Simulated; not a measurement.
**Ti2O3: one candidate structure**

Aim: relax Ti2O3 from this start, structure listed in a database for this formula (P2_1/m, No. 11), and see where it ends.

Method: DFT r2SCAN, scalar-relativistic, plane waves, PAW.

## Step 1: The starting structure

Symmetry: P2_1/m, No. 11, monoclinic system. The conventional cell has a = 5.156 Å, b = 3.015 Å, c = 7.231 Å, α = 90.00°, β = 101.75°, γ = 90.00°. Around Ti (site symmetry m) lie 6 O at 1.93 to 2.16 Å. Around Ti (site symmetry m) lie 6 O at 2.03 to 2.12 Å. O (site symmetry m) has 5 Ti at 2.08 to 2.16 Å as nearest neighbours. O (site symmetry m) is surrounded by 3 Ti at 1.93 to 2.03 Å. O (site symmetry m) is surrounded by 4 Ti at 2.01 to 2.07 Å.

As a file:

```cif
data_structure
_symmetry_space_group_name_H-M 'P 1'
_symmetry_Int_Tables_number 1
_cell_length_a 5.1555
_cell_length_b 3.0150
_cell_length_c 7.2314
_cell_angle_alpha 90.000
_cell_angle_beta 101.749
_cell_angle_gamma 90.000
_cell_volume 110.05
loop_
_atom_site_label
_atom_site_type_symbol
_atom_site_fract_x
_atom_site_fract_y
_atom_site_fract_z
_atom_site_occupancy
Ti1 Ti 0.15934 0.25000 0.65963 1
Ti2 Ti 0.26758 0.25000 0.02355 1
Ti3 Ti 0.73242 0.75000 0.97645 1
Ti4 Ti 0.84066 0.75000 0.34037 1
O1 O 0.05941 0.75000 0.84813 1
O2 O 0.21069 0.75000 0.50476 1
O3 O 0.51716 0.25000 0.83273 1
O4 O 0.48284 0.75000 0.16727 1
O5 O 0.78931 0.25000 0.49524 1
O6 O 0.94059 0.25000 0.15187 1
```

## Step 2: A first look at the start

File input.yaml:

```yaml
crystal:
  lattice:
    - [5.1555033072, 0.0, 0.0]
    - [0.0, 3.0149673, 0.0]
    - [-1.4725140342, 0.0, 7.0798781824]
  atoms:
    - { symbol: Ti, position: [0.159344, 0.25, 0.6596335], spin: 1.0 }
    - { symbol: Ti, position: [0.26757601, 0.25, 0.02354785], spin: 1.0 }
    - { symbol: Ti, position: [0.73242399, 0.75, 0.97645215], spin: 1.0 }
    - { symbol: Ti, position: [0.840656, 0.75, 0.3403665], spin: 1.0 }
    - { symbol: O, position: [0.05941286, 0.75, 0.84812876] }
    - { symbol: O, position: [0.21069057, 0.75, 0.50475977] }
    - { symbol: O, position: [0.51716424, 0.25, 0.83273224] }
    - { symbol: O, position: [0.48283576, 0.75, 0.16726776] }
    - { symbol: O, position: [0.78930943, 0.25, 0.49524023] }
    - { symbol: O, position: [0.94058714, 0.25, 0.15187124] }
basis:
  ecutwfc: 500
kpoints:
  mp_grid: { grid: [4, 6, 4] }
hamiltonian:
  xc: r2scan
scf:
  occupations: { method: gaussian, width: 0.1 }
  lower_state_search: "off"
output:
  forces: true
  stress: true
  eigenvalues: true
  populations: true
magnetization:
  spin_polarized: true
```

Run with:

```
$ dft run input.yaml --threads 4 --pin off --max-ram 8192MiB --backend cpu --events-out ev --progress --plain --runs-dir out
```

Output, shortened:

```text
Warning: RAYON_NUM_THREADS=4 ignored (pool sized by the plan → 4); use --threads N
[...]
Pseudopotentials: kind: paw
Pseudopotential: Ti, paw, valence charge 12, recommended cutoff 500 eV (meta_gga), Ti.paw
Pseudopotential: O, paw, valence charge 6, recommended cutoff 500 eV (meta_gga), O.paw
Functional definition: r2SCAN
[...]
Crystal: 10 atoms, lattice volume = 110.047 Å³
Basis set: ecut = 500 eV, 2813 PW (Γ), exchange–correlation on 160×96×216 points (64 copies of the dense FFT grid, shifted against one another)
Bands: 54, of which v1, the nominal top of the filled ones, is band 42 counted from 1 (41 counted from 0)
Symmetry: 4 space group operations
Space group: P21/m (ITA 11), of the structure as read, at distance tolerance 4.8e-5 Å
Magnetic group: BNS 11.50 (UNI 57), of the structure as read, at distance tolerance 4.8e-5 Å
k-points: 40 of 96
[...]
Starting moments: Σ|m| = 4 μB on 4 of 10 sites
[...]
SCF iter   1: F=-13429.460589 eV  HF=-13444.701889 eV  |F-HF|=1.52e1  |Δ(HF+E_count)|=         —  Δρ=5.42e-2 (↑5.42e-2 ↓5.40e-2)  dr2=1.94e1  dr2_τ=2.03e-1  dr2_m=1.10e0  M=1.858 μB ∫|m|=2.334 μB  β_m=0.30  ethr=3.10e-3  ⟨swp⟩=6.0  Hψ=17134  notcnv=0
[...]
spin=Collinear: Kerker preconditioning applied to the charge; magnetization (m = ρ↑ − ρ↓) channel mixes plain (no charge-response kernel on spin).
[...]
spin-set hold released at iteration 10 (site moments contracting): the magnetisation degrees of freedom join the quasi-Newton model from the next iteration; the mixer history was flushed
[...]
WARN: the starting moments were not kept: the SCF closed with an absolute magnetisation of 1.4e-4 μB, where they sum to 4 μB in size (4 sites). That is at most 0.1 of that sum. Measured as dr2_m measures the in/out step, that magnetisation stands 3.6e-9 eV from none, at or under the [...]
this state was not tested for a lower state beside it, because the mixer in use, unlike msr1, does not test its closes by its own steps (another_mixer; see scf.mixing.algorithm and scf.lower_state_search)
SCF converged after 31 iterations
Magnetization: 0.0000 μB (42.0000 up, 42.0000 down)
Absolute magnetization: 0.0001 μB (∫|ρ↑−ρ↓|, with the PAW one-centre terms)
Spin contamination: 0.0000 ħ² per cell (⟨S²⟩ above its minimum at these occupations)
[...]
Free energy (F): -13443.948604 eV
[...]
E sigma→0 (E₀):  -13443.948435 eV
Entropy (-TS):   -0.000338 eV (-0.034 meV/atom)
Fermi energy:    12.392149 eV
[...]
--- Forces (eV/Å), atoms counted from 1 ---
  atom   1  Ti     0.01592130    -0.00000000    -0.04818788
  atom   2  Ti     0.04249515    -0.00000000    -0.07082101
  atom   3  Ti    -0.04249515     0.00000000     0.07082101
  atom   4  Ti    -0.01592130     0.00000000     0.04818788
  atom   5  O      0.01678306     0.00000000     0.04055404
  atom   6  O     -0.11616045     0.00000000     0.09446996
  atom   7  O     -0.04170293     0.00000000     0.05727515
  atom   8  O      0.04170293    -0.00000000    -0.05727515
[...]
--- Stress (GPa, compression-positive) ---
       -0.991029      -0.000000      -0.125576
       -0.000000      -1.669285       0.000000
       -0.125575       0.000000      -1.536842
  P = ⅓ Tr σ = -1.3991 GPa (-13.991 kbar)
--- Band table (eV; the first three rows and the last of 80) ---
[...]
--- Löwdin populations: 10 sites ---
  site symbol       q [e]    m [muB]
     0     Ti     10.7469    -0.0000
     1     Ti     10.9212     0.0000
     2     Ti     10.9212     0.0000
     3     Ti     10.7469    -0.0000
     4      O      6.7880     0.0000
     5      O      6.6743     0.0000
     6      O      6.7120     0.0000
     7      O      6.7120     0.0000
     8      O      6.6743     0.0000
     9      O      6.7880     0.0000
  spilling = 0.003755 (of n_electrons = 84.000000)
```

Run time: 68 s. Hardware: 4 threads of Arm Neoverse V1, shared host; peak memory 0.97 GiB.

Site by site:

```
atom  Löwdin electrons
 Ti1             10.75
 Ti2             10.92
 Ti3             10.92
 Ti4             10.75
  O5              6.79
  O6              6.67
  O7              6.71
  O8              6.71
  O9              6.67
 O10              6.79
```

The Löwdin counts miss 0.32 of the 84 electrons, which the atomic orbitals do not span, so they are no charges.

The probe gives pressure -1.4 GPa, largest force 0.15 eV/Å, gap on this mesh 0.35 eV. The gap decides the next run's mesh: 8×12×6 points and a smearing of 0.02 eV.

(Continued in part 2 of 2.)
